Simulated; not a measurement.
# Co2NiS4: structure and electronic properties, part 2 of 3

This session takes Co2NiS4 and sets out to relax cell and atoms and see whether it has a gap, which orbitals make up the states near it and how charge is shared.

DFT PBE, scalar-relativistic, plane waves, PAW. Earlier steps stand in the parts before.

## Step 3: Relaxing cell and atoms

Input file input.yaml:

```yaml
crystal:
  lattice:
    - [0.0, 4.6456951481, 4.6456951481]
    - [4.6456951481, 0.0, 4.6456951481]
    - [4.6456951481, 4.6456951481, 0.0]
  atoms:
    - { symbol: Co, position: [0.125, 0.625, 0.125] }
    - { symbol: Co, position: [0.125, 0.125, 0.625] }
    - { symbol: Co, position: [0.125, 0.125, 0.125] }
    - { symbol: Co, position: [0.625, 0.125, 0.125] }
    - { symbol: Ni, position: [0.75, 0.75, 0.75] }
    - { symbol: Ni, position: [0.5, 0.5, 0.5] }
    - { symbol: S, position: [0.88391586, 0.34825242, 0.88391586] }
    - { symbol: S, position: [0.36608414, 0.36608414, 0.90174758] }
    - { symbol: S, position: [0.36608414, 0.36608414, 0.36608414] }
    - { symbol: S, position: [0.90174758, 0.36608414, 0.36608414] }
    - { symbol: S, position: [0.88391586, 0.88391586, 0.88391586] }
    - { symbol: S, position: [0.34825242, 0.88391586, 0.88391586] }
    - { symbol: S, position: [0.36608414, 0.90174758, 0.36608414] }
    - { symbol: S, position: [0.88391586, 0.88391586, 0.34825242] }
basis:
  ecutwfc: 420
kpoints:
  mp_grid: { grid: [8, 8, 8] }
hamiltonian:
  xc: pbe
scf:
  occupations: { method: gaussian, width: 0.1 }
output:
  forces: true
  stress: true
  eigenvalues: true
relax:
  adjacent_minimum: "off"
  f_tol: 0.005
  max_steps: 80
  cell: { stress_tol: 0.05 }
```

Launch:

```bash
$ dft run input.yaml --threads 4 --pin off --max-ram 10240MiB --backend cpu --events-out ev --progress --plain --runs-dir out
```

Log:

```text
Warning: RAYON_NUM_THREADS=4 ignored (pool sized by the plan → 4); use --threads N
Engine: dft, aarch64-unknown-linux-gnu
Pseudopotentials: kind: paw
Pseudopotential: Co, paw, valence charge 17, recommended cutoff 420 eV (normal), Co.paw
Pseudopotential: Ni, paw, valence charge 18, recommended cutoff 420 eV (normal), Ni.paw
Pseudopotential: S, paw, valence charge 6, recommended cutoff 420 eV (normal), S.paw
Functional definition: PBE
  parameter kappa = 0.804
  parameter beta = 0.06672455060314922
  exchange = pbe_x(kappa = kappa, mu = beta*pi^2/3)
  correlation = pbe_c(beta = beta)
Crystal: 14 atoms, lattice volume = 200.531 Å³
Basis set: ecut = 420 eV, 3839 PW (Γ), exchange–correlation on 90×90×90 points (8 copies of the dense FFT grid, shifted against one another)
Bands: 92, of which v1, the nominal top of the filled ones, is band 76 counted from 1 (75 counted from 0)
Symmetry: 48 space group operations
Space group: Fd-3m (ITA 227), of the structure as read, at distance tolerance 5.9e-5 Å
k-points: 29 of 512
Non-local potential: Co, projectors of the file, l = 0: 3, l = 1: 2, l = 2: 3, l = 3: 1
Non-local potential: Ni, projectors of the file, l = 0: 3, l = 1: 2, l = 2: 3, l = 3: 1
Non-local potential: S, projectors of the file, l = 0: 2, l = 1: 2, l = 2: 2
PAW form: soft (Blöchl's): semilocal exchange-correlation on the pseudo side does not see the compensation charge
PAW one-centre angular grid: Co, 590 points (default); XC on 64 Gauss nodes
PAW one-centre angular grid: Ni, 590 points (default); XC on 64 Gauss nodes
PAW one-centre angular grid: S, 110 points (default); XC on 64 Gauss nodes
Initial density: superposition of atomic densities (neutral atoms: chi_scale 0, normalization atom), corrected by the library's trained network
Initial wavefunctions: pseudopotential atomic-orbital guess
Functional: x = pbe(κ = 0.804, μ = 0.2195149727645171), c = pbe(β = 0.06672455060314922)
SCF iter   1: F=—  HF=-39407.254958 eV  |F-HF|=—  |Δ(HF+E_count)|=         —  Δρ=1.15e-2  dr2=2.60e-1  ethr=1.77e-3  ⟨swp⟩=6.2  Hψ=10301  notcnv=0  defer=31
preconditioner: auto → Kerker (q_TF=auto, 2.605 Å⁻¹)  [metal: Δε(μ)=0.014 eV  Ē_g=7.828 eV  σ=0.100 eV  W_gap=0.08  n_scr=58 (ndim 8)  ℏωp=26.7 eV  f_vac=0.001  D(μ)=5.92/eV (n_scr^D=50)]
SCF iter   2: F=—  HF=-39407.243446 eV  |F-HF|=—  |Δ(HF+E_count)|=   1.15e-2  Δρ=4.98e-3  dr2=6.33e-2  ethr=1.71e-4  ⟨swp⟩=1.0  Hψ=3074  notcnv=0  defer=37
SCF iter   3: F=—  HF=-39407.240522 eV  |F-HF|=—  |Δ(HF+E_count)|=   2.92e-3  Δρ=9.71e-4  dr2=3.16e-3  ethr=4.16e-5  ⟨swp⟩=1.1  Hψ=2467  notcnv=0  defer=37
SCF iter   4: F=—  HF=-39407.240435 eV  |F-HF|=—  |Δ(HF+E_count)|=   8.76e-5  Δρ=2.84e-4  dr2=1.42e-4  ethr=2.08e-6  ⟨swp⟩=2.6  Hψ=3726  notcnv=0  defer=37
SCF iter   5: F=—  HF=-39407.240448 eV  |F-HF|=—  |Δ(HF+E_count)|=   1.33e-5  Δρ=1.64e-4  dr2=3.39e-5  ethr=9.31e-8  ⟨swp⟩=2.0  Hψ=4527  notcnv=0  defer=37
SCF iter   6: F=—  HF=-39407.240725 eV  |F-HF|=—  |Δ(HF+E_count)|=   2.77e-4  Δρ=6.29e-5  dr2=8.87e-6  ethr=2.23e-8  ⟨swp⟩=2.0  Hψ=3707  notcnv=0  defer=37
SCF iter   7: F=—  HF=-39407.240725 eV  |F-HF|=—  |Δ(HF+E_count)|=   2.24e-7  Δρ=1.44e-5  dr2=3.22e-7  ethr=5.83e-9  ⟨swp⟩=1.2  Hψ=2487  notcnv=0  defer=37
SCF iter   8: F=-39407.240725 eV  HF=-39407.240725 eV  |F-HF|=3.03e-9  |Δ(HF+E_count)|=   2.60e-8  Δρ=4.52e-6  dr2=3.37e-8  ethr=6.58e-11  ⟨swp⟩=10.7  Hψ=13011  notcnv=0
SCF 1 converged in 8 iterations: F = -39407.240725 eV  dr2 = 3.37e-8
relax step   1: F+E_penalty+E_count = -39407.24072532 eV  Δ(F+E_penalty+E_count) = +0.000e0 eV  max|allowed force component| = 4.021e-2 eV/Å  Δτ_max = 0.0000 Å  P = +2.109 GPa  Ω = 200.531 Å³  (8 SCF iters, dr2 threshold 1.00e-7 eV, accepted)
Crystal: 14 atoms, lattice volume = 202.367 Å³
Initial density: handed on by an earlier stage of this run
Initial wavefunctions: those handed on with the density
iter 1 solved again at ethr=4.94e-6 eV; its pass at ethr=3.10e-3 eV (dr2=7.51e-3 eV) is discarded
SCF iter   1: F=—  HF=-39407.259112 eV  |F-HF|=—  |Δ(HF+E_count)|=         —  Δρ=1.77e-3  dr2=6.52e-3  ethr=4.94e-6  ⟨swp⟩=2.0  Hψ=10839  notcnv=0
preconditioner: auto → Kerker (q_TF=auto, 2.601 Å⁻¹)  [metal: Δε(μ)=0.028 eV  Ē_g=7.782 eV  σ=0.100 eV  W_gap=0.15  n_scr=58 (ndim 8)  ℏωp=26.6 eV  f_vac=0.000  D(μ)=6.16/eV (n_scr^D=58)]
SCF iter   2: F=—  HF=-39407.258761 eV  |F-HF|=—  |Δ(HF+E_count)|=   3.51e-4  Δρ=8.43e-4  dr2=1.98e-3  ethr=4.29e-6  ⟨swp⟩=1.0  Hψ=2668  notcnv=0
SCF iter   3: F=—  HF=-39407.258549 eV  |F-HF|=—  |Δ(HF+E_count)|=   2.12e-4  Δρ=1.86e-4  dr2=1.37e-4  ethr=1.30e-6  ⟨swp⟩=1.0  Hψ=2668  notcnv=0
SCF iter   4: F=—  HF=-39407.258838 eV  |F-HF|=—  |Δ(HF+E_count)|=   2.88e-4  Δρ=1.00e-4  dr2=1.91e-5  ethr=8.99e-8  ⟨swp⟩=2.3  Hψ=4047  notcnv=0
SCF iter   5: F=—  HF=-39407.258840 eV  |F-HF|=—  |Δ(HF+E_count)|=   2.31e-6  Δρ=4.57e-5  dr2=3.68e-6  ethr=1.26e-8  ⟨swp⟩=2.5  Hψ=4106  notcnv=0
SCF iter   6: F=-39407.258839 eV  HF=-39407.258840 eV  |F-HF|=5.80e-7  |Δ(HF+E_count)|=   3.54e-8  Δρ=2.18e-5  dr2=8.98e-7  ethr=9.21e-10  ⟨swp⟩=6.2  Hψ=11593  notcnv=0
SCF 2 converged in 6 iterations: F = -39407.258839 eV  dr2 = 8.98e-7
relax step   2: F+E_penalty+E_count = -39407.25883936 eV  Δ(F+E_penalty+E_count) = -1.811e-2 eV  max|allowed force component| = 2.212e-2 eV/Å  Δτ_max = 0.0033 Å  P = +0.913 GPa  Ω = 202.367 Å³  energy of the carried Pulay correction = -5.900e-4 eV  (6 SCF iters, dr2 threshold 1.40e-6 eV, accepted)
Crystal: 14 atoms, lattice volume = 203.821 Å³
Basis set: ecut = 420 eV, 3943 PW (Γ), exchange–correlation on 90×90×90 points (8 copies of the dense FFT grid, shifted against one another)
iter 1 solved again at ethr=3.61e-6 eV; its pass at ethr=3.10e-3 eV (dr2=5.49e-3 eV) is discarded
SCF iter   1: F=—  HF=-39407.263288 eV  |F-HF|=—  |Δ(HF+E_count)|=         —  Δρ=1.55e-3  dr2=4.85e-3  ethr=3.61e-6  ⟨swp⟩=2.0  Hψ=10762  notcnv=0
preconditioner: auto → Kerker (q_TF=auto, 2.598 Å⁻¹)  [metal: Δε(μ)=0.028 eV  Ē_g=7.743 eV  σ=0.100 eV  W_gap=0.15  n_scr=58 (ndim 8)  ℏωp=26.5 eV  f_vac=0.002  D(μ)=6.29/eV (n_scr^D=58)]
SCF iter   2: F=—  HF=-39407.263022 eV  |F-HF|=—  |Δ(HF+E_count)|=   2.66e-4  Δρ=7.12e-4  dr2=1.38e-3  ethr=3.19e-6  ⟨swp⟩=1.0  Hψ=2668  notcnv=0
SCF iter   3: F=—  HF=-39407.263167 eV  |F-HF|=—  |Δ(HF+E_count)|=   1.45e-4  Δρ=1.57e-4  dr2=9.89e-5  ethr=9.06e-7  ⟨swp⟩=1.0  Hψ=2668  notcnv=0
SCF iter   4: F=—  HF=-39407.263167 eV  |F-HF|=—  |Δ(HF+E_count)|=   4.53e-7  Δρ=8.27e-5  dr2=1.34e-5  ethr=6.51e-8  ⟨swp⟩=2.4  Hψ=4087  notcnv=0
SCF iter   5: F=—  HF=-39407.263168 eV  |F-HF|=—  |Δ(HF+E_count)|=   1.54e-6  Δρ=3.87e-5  dr2=2.63e-6  ethr=8.84e-9  ⟨swp⟩=2.6  Hψ=4156  notcnv=0
SCF iter   6: F=-39407.263168 eV  HF=-39407.263168 eV  |F-HF|=4.27e-7  |Δ(HF+E_count)|=   2.27e-8  Δρ=1.84e-5  dr2=6.38e-7  ethr=9.21e-10  ⟨swp⟩=6.2  Hψ=11554  notcnv=0
SCF 3 converged in 6 iterations: F = -39407.263168 eV  dr2 = 6.38e-7
relax step   3: F+E_penalty+E_count = -39407.26316804 eV  Δ(F+E_penalty+E_count) = -4.329e-3 eV  max|allowed force component| = 2.084e-3 eV/Å  Δτ_max = 0.0033 Å  P = +0.027 GPa  Ω = 203.821 Å³  energy of the carried Pulay correction = -1.053e-3 eV  (6 SCF iters, dr2 threshold 1.40e-6 eV, accepted)
Initial wavefunctions: pseudopotential atomic-orbital guess (no wavefunctions were taken with the density)
iter 1 solved again at ethr=3.53e-7 eV; its pass at ethr=3.10e-3 eV (dr2=5.37e-4 eV) is discarded
SCF iter   1: F=—  HF=-39407.260503 eV  |F-HF|=—  |Δ(HF+E_count)|=         —  Δρ=4.98e-4  dr2=1.21e-5  ethr=3.53e-7  ⟨swp⟩=3.1  Hψ=17900  notcnv=0
preconditioner: auto → Kerker (q_TF=auto, 2.598 Å⁻¹)  [metal: Δε(μ)=0.027 eV  Ē_g=7.743 eV  σ=0.100 eV  W_gap=0.15  n_scr=58 (ndim 8)  ℏωp=26.5 eV  f_vac=0.002  D(μ)=6.25/eV (n_scr^D=58)]
SCF iter   2: F=—  HF=-39407.263277 eV  |F-HF|=—  |Δ(HF+E_count)|=   2.77e-3  Δρ=2.55e-4  dr2=4.60e-6  ethr=7.95e-9  ⟨swp⟩=2.0  Hψ=3613  notcnv=0
SCF iter   3: F=—  HF=-39407.264282 eV  |F-HF|=—  |Δ(HF+E_count)|=   1.00e-3  Δρ=1.00e-5  dr2=1.04e-7  ethr=3.03e-9  ⟨swp⟩=2.1  Hψ=3914  notcnv=0
SCF iter   4: F=—  HF=-39407.264282 eV  |F-HF|=—  |Δ(HF+E_count)|=   8.27e-8  Δρ=4.18e-6  dr2=3.20e-8  ethr=6.87e-11  ⟨swp⟩=2.0  Hψ=3820  notcnv=0
SCF iter   5: F=—  HF=-39407.264282 eV  |F-HF|=—  |Δ(HF+E_count)|=   8.92e-8  Δρ=2.20e-6  dr2=1.07e-8  ethr=2.11e-11  ⟨swp⟩=2.2  Hψ=3589  notcnv=0
SCF iter   6: F=—  HF=-39407.264282 eV  |F-HF|=—  |Δ(HF+E_count)|=   2.06e-8  Δρ=7.76e-7  dr2=1.93e-9  ethr=7.05e-12  ⟨swp⟩=2.0  Hψ=3868  notcnv=0
SCF iter   7: F=—  HF=-39407.264282 eV  |F-HF|=—  |Δ(HF+E_count)|=  2.76e-10  Δρ=7.40e-7  dr2=1.30e-9  ethr=1.27e-12  ⟨swp⟩=2.7  Hψ=4641  notcnv=0
SCF iter   8: F=-39407.264282 eV  HF=-39407.264282 eV  |F-HF|=5.09e-11  |Δ(HF+E_count)|=  8.73e-11  Δρ=1.38e-7  dr2=3.98e-11  ethr=1.00e-12  ⟨swp⟩=3.3  Hψ=9145  notcnv=0
SCF 4 converged in 8 iterations: F = -39407.264282 eV  dr2 = 3.98e-11
relax step   4: F+E_penalty+E_count = -39407.26428161 eV  Δ(F+E_penalty+E_count) = -1.114e-3 eV  max|allowed force component| = 2.099e-3 eV/Å  Δτ_max = 0.0000 Å  P = +0.034 GPa  Ω = 203.821 Å³  stress off target by 3.43e-2 GPa  SCF on the basis re-selected at this cell (its energy is not comparable with the rows above)  (8 SCF iters)
basis re-selected at this cell: Δ(F+E_penalty+E_count) = -1.114e-3 eV, ΔP = +0.007 GPa vs the last step (what re-selecting the basis moved, of the pressure what is left beyond the Pulay correction that the steps carried, after the strain that the cell walked since its last selection, with what the two solves' SCF thresholds leave and, on support functions, any second-order correction that the steps lacked; it is no measure of the basis error at this ecutwfc). This SCF's stress stands 3.43e-2 GPa from its target on what of the cell is left free (relax.cell.stress_tol is 5.00e-2 GPa) and its largest allowed force component is 2.10e-3 eV/Å (relax.f_tol is 5.00e-3 eV/Å): within both
SCF converged after 8 iterations
Free energy (F): -39407.264282 eV
Harris-Foulkes:  -39407.264282 eV  (|F-HF|=5.09e-11)
Internal energy: -39407.233036 eV  (E = F + TS)
E sigma→0 (E₀):  -39407.248659 eV
Entropy (-TS):   -0.031246 eV (-2.232 meV/atom)
Fermi energy:    11.158656 eV
--- Per-component energies (eV) ---
  E_band       = -2112.415201
  E_kinetic    = 3246.770925
  E_local      = -25988.086197  (includes V_loc(G=0)·N_el)
  E_nonlocal   = 3317.863430
  E_hartree    = 11050.652103
  E_xc         = -1585.766885
  E_vxc        = -1744.309464  (∫ρ·V_xc dr)
  E_paw        = -14123.343249  (= ΣΔE_a)
  E_vpaw       = -3045.960533  (= ΣTr[D̂ρ^β])
  E_aug_tail   = 0.001353  (compensation charges beyond the density's cutoff)
  E_ewald      = -15325.324517
  E_smearing   = -0.031246  (= −TS)
  E_closure    = -0.000000  (closes the sum)
  Σ components = -39407.264282   (vs F -39407.264282, Δ=0.00e0)
--- Forces (eV/Å), atoms counted from 1 ---
  atom   1  Co    -0.00000000    -0.00000000    -0.00000000
  atom   2  Co     0.00000000    -0.00000000     0.00000000
  atom   3  Co     0.00000000    -0.00000000     0.00000000
  atom   4  Co    -0.00000000     0.00000000     0.00000000
  atom   5  Ni    -0.00000000    -0.00000000    -0.00000000
  atom   6  Ni     0.00000000     0.00000000     0.00000000
  atom   7  S     -0.00209874     0.00209874    -0.00209874
  atom   8  S      0.00209874     0.00209874    -0.00209874
  atom   9  S     -0.00209874    -0.00209874    -0.00209874
  atom  10  S     -0.00209874     0.00209874     0.00209874
  atom  11  S      0.00209874     0.00209874     0.00209874
  atom  12  S      0.00209874    -0.00209874    -0.00209874
  atom  13  S      0.00209874    -0.00209874     0.00209874
  atom  14  S     -0.00209874    -0.00209874     0.00209874
  max |Σ_I F_I| component: 1.21e-17 eV/Å
--- Stress (GPa, compression-positive) ---
        0.034289      -0.000000      -0.000000
       -0.000000       0.034289      -0.000000
       -0.000000      -0.000000       0.034289
  P = ⅓ Tr σ = 0.0343 GPa (0.343 kbar)
--- Band table (eV; the first three rows and the last of 29) ---
  k-point 0: bands = ["-92.1068", "-92.1068", "-83.7801", "-83.7792", "-83.7792", "-83.7792", "-52.5134", "-52.5134", "-52.5134", "-52.5133", "-52.5133", "-52.5133", "-47.1265", "-47.1265", "-47.1265", "-47.1265", "-47.1265", "-47.1226", "-47.1226", "-47.1226", "-46.9980", "-46.9868", "-46.9868", "-46.9868", "-4.3623", "-2.4138", "-2.0222", "-2.0222", "-2.0222", "-1.7575", "-1.7575", "-1.7575", "3.5103", "4.2158", "4.2158", "4.2158", "4.5508", "5.1636", "5.1636", "6.8918", "6.8918", "6.9903", "6.9903", "6.9903", "7.4115", "7.4115", "7.4115", "7.4631", "7.4631", "7.4631", "8.7361", "8.7361", "8.7361", "8.8588", "8.8588", "9.1511", "9.1511", "9.1511", "9.4414", "9.4868", "9.4868", "9.5814", "9.5814", "9.5814", "9.6785", "9.6785", "10.0470", "10.0470", "10.0470", "10.1234", "10.1234", "10.1234", "10.2907", "10.2907", "10.2907", "11.8996", "11.8996", "11.8996", "13.1866", "13.1866", "13.1866", "13.5111", "13.5111", "13.5111", "13.5770", "13.5770", "15.4468", "15.4468", "15.4468", "16.0681", "16.8786", "17.0008"]
  k-point 1: bands = ["-92.1068", "-92.1068", "-83.7800", "-83.7793", "-83.7793", "-83.7793", "-52.5134", "-52.5134", "-52.5134", "-52.5133", "-52.5133", "-52.5133", "-47.1265", "-47.1265", "-47.1265", "-47.1263", "-47.1263", "-47.1228", "-47.1228", "-47.1226", "-46.9977", "-46.9872", "-46.9868", "-46.9868", "-4.3098", "-2.4634", "-2.1036", "-2.0197", "-2.0197", "-1.7672", "-1.7672", "-1.7509", "3.6165", "4.2842", "4.2842", "4.3390", "4.6395", "5.2108", "5.2108", "6.8414", "6.8414", "6.9387", "6.9953", "6.9953", "7.3016", "7.3588", "7.3588", "7.4335", "7.4773", "7.4773", "8.3782", "8.3782", "8.7990", "8.8271", "9.0209", "9.0209", "9.1419", "9.1419", "9.5184", "9.5847", "9.5847", "9.6243", "9.6243", "9.6396", "9.6396", "9.6696", "10.0452", "10.0949", "10.0949", "10.1231", "10.1724", "10.1724", "10.2933", "10.2933", "10.3283", "11.7325", "11.8635", "11.8635", "13.0800", "13.0800", "13.0904", "13.2899", "13.4254", "13.4254", "13.4935", "13.4935", "15.5895", "15.6157", "15.6157", "16.3397", "17.0372", "17.1280"]
  k-point 2: bands = ["-92.1068", "-92.1068", "-83.7800", "-83.7794", "-83.7793", "-83.7793", "-52.5134", "-52.5134", "-52.5134", "-52.5133", "-52.5133", "-52.5133", "-47.1265", "-47.1265", "-47.1265", "-47.1260", "-47.1260", "-47.1232", "-47.1232", "-47.1226", "-46.9968", "-46.9880", "-46.9869", "-46.9869", "-4.1582", "-2.6799", "-2.1809", "-2.0123", "-2.0123", "-1.7920", "-1.7920", "-1.7736", "3.8844", "4.4736", "4.4736", "4.6262", "4.9183", "5.3326", "5.3326", "6.6749", "6.6749", "6.7829", "7.0139", "7.0139", "7.0311", "7.3036", "7.3036", "7.3700", "7.3903", "7.3903", "8.0244", "8.0244", "8.3447", "8.8582", "8.8582", "8.9479", "9.3485", "9.3485", "9.3958", "9.5448", "9.5448", "9.6880", "9.6880", "9.7664", "9.7664", "9.8017", "10.0935", "10.1220", "10.1578", "10.1578", "10.2759", "10.2759", "10.3748", "10.3748", "10.4147", "11.4100", "11.7400", "11.7400", "12.7810", "12.7810", "12.8333", "12.8635", "13.1728", "13.1728", "13.4502", "13.4502", "15.8981", "16.0725", "16.0725", "16.7987", "17.2940", "17.5688"]
  k-point 28: bands = ["-92.1068", "-92.1068", "-83.7796", "-83.7796", "-83.7793", "-83.7793", "-52.5134", "-52.5134", "-52.5134", "-52.5134", "-52.5133", "-52.5133", "-47.1264", "-47.1264", "-47.1255", "-47.1255", "-47.1245", "-47.1245", "-47.1236", "-47.1236", "-46.9924", "-46.9924", "-46.9869", "-46.9869", "-3.3363", "-3.3363", "-2.5542", "-2.5542", "-1.7792", "-1.7792", "-1.7500", "-1.7500", "5.0660", "5.0660", "5.1289", "5.1289", "5.8615", "5.8615", "5.9526", "5.9526", "6.0492", "6.0492", "6.5034", "6.5034", "6.8887", "6.8887", "7.1996", "7.1996", "7.2299", "7.2299", "7.7765", "7.7765", "8.3937", "8.3937", "8.4735", "8.4735", "9.3356", "9.3356", "9.4640", "9.4640", "9.5145", "9.5145", "9.7140", "9.7140", "9.9798", "9.9798", "10.1720", "10.1720", "10.1726", "10.1726", "10.3765", "10.3765", "10.7171", "10.7171", "11.0412", "11.0412", "11.2302", "11.2302", "12.0896", "12.0896", "12.4454", "12.4454", "12.6549", "12.6549", "13.0861", "13.0861", "17.9147", "17.9147", "18.1066", "18.1066", "18.5900", "18.5900"]
--- Relaxed structure (3 steps of the walk, 3 accepted, 1 SCFs on fresh bases) ---
  F+E_penalty+E_count = -39407.26428161 eV   max|allowed force component| = 2.099e-3 eV/Å   (the final SCF, on the basis selected at the relaxed cell)
  cell:  # Å, volume = 203.8206 Å³
    - [-3.821529024671692e-34, 4.670958548763788, 4.670958548763788]
    - [4.670958548763788, 3.8215290246716928e-34, 4.670958548763788]
    - [4.670958548763788, 4.670958548763788, 4.585834829606031e-34]
  atoms:
    - { symbol: Co, position: [0.125, 0.625, 0.125] }
    - { symbol: Co, position: [0.125, 0.125, 0.625] }
    - { symbol: Co, position: [0.125, 0.125, 0.125] }
    - { symbol: Co, position: [0.625, 0.125, 0.125] }
    - { symbol: Ni, position: [0.75, 0.75, 0.75] }
    - { symbol: Ni, position: [0.5, 0.5, 0.5] }
    - { symbol: S, position: [0.8843275813872631, 0.34701725583821097, 0.884327581387263] }
    - { symbol: S, position: [0.36567241861273697, 0.36567241861273697, 0.902982744161789] }
    - { symbol: S, position: [0.36567241861273697, 0.36567241861273697, 0.36567241861273697] }
    - { symbol: S, position: [0.902982744161789, 0.36567241861273697, 0.365672418612737] }
    - { symbol: S, position: [0.8843275813872631, 0.8843275813872631, 0.8843275813872631] }
    - { symbol: S, position: [0.34701725583821097, 0.8843275813872631, 0.884327581387263] }
    - { symbol: S, position: [0.36567241861273697, 0.902982744161789, 0.365672418612737] }
    - { symbol: S, position: [0.8843275813872631, 0.8843275813872631, 0.34701725583821097] }
```

It took 42 s on 4 threads of Arm Neoverse V2, shared host; peak memory 0.99 GiB.

Step by step:

| step | energy from step 1 (eV/cell) | largest force component (eV/Å) | pressure (GPa) | volume (Å³) |
| --- | --- | --- | --- | --- |
| 1 | 0.0000 | 0.0402 | 2.11 | 200.53 |
| 2 | -0.0181 | 0.0221 | 0.91 | 202.37 |
| 3 | -0.0224 | 0.0021 | 0.03 | 203.82 |
| 4 | -0.0236 | 0.0021 | 0.03 | 203.82 |

Step 1 is the start. Step 4 repeats the geometry before it on a plane-wave basis chosen anew for that cell, so its energy need not be comparable with the rows above.

|  | before | after | change |
| --- | --- | --- | --- |
| a (Å) | 6.570 | 6.606 | +0.5 % |
| b (Å) | 6.570 | 6.606 | +0.5 % |
| c (Å) | 6.570 | 6.606 | +0.5 % |
| volume (Å³/atom) | 14.32 | 14.56 | +1.6 % |
| shortest distance (Å) | 2.155 | 2.174 | +0.9 % |
| space group (0.01 Å) | Fd-3m | Fd-3m | same |

Forces and stress were held to the start's 48 operations: a distortion of lower symmetry was not tested.

(Part 2 of 3 ends here.)
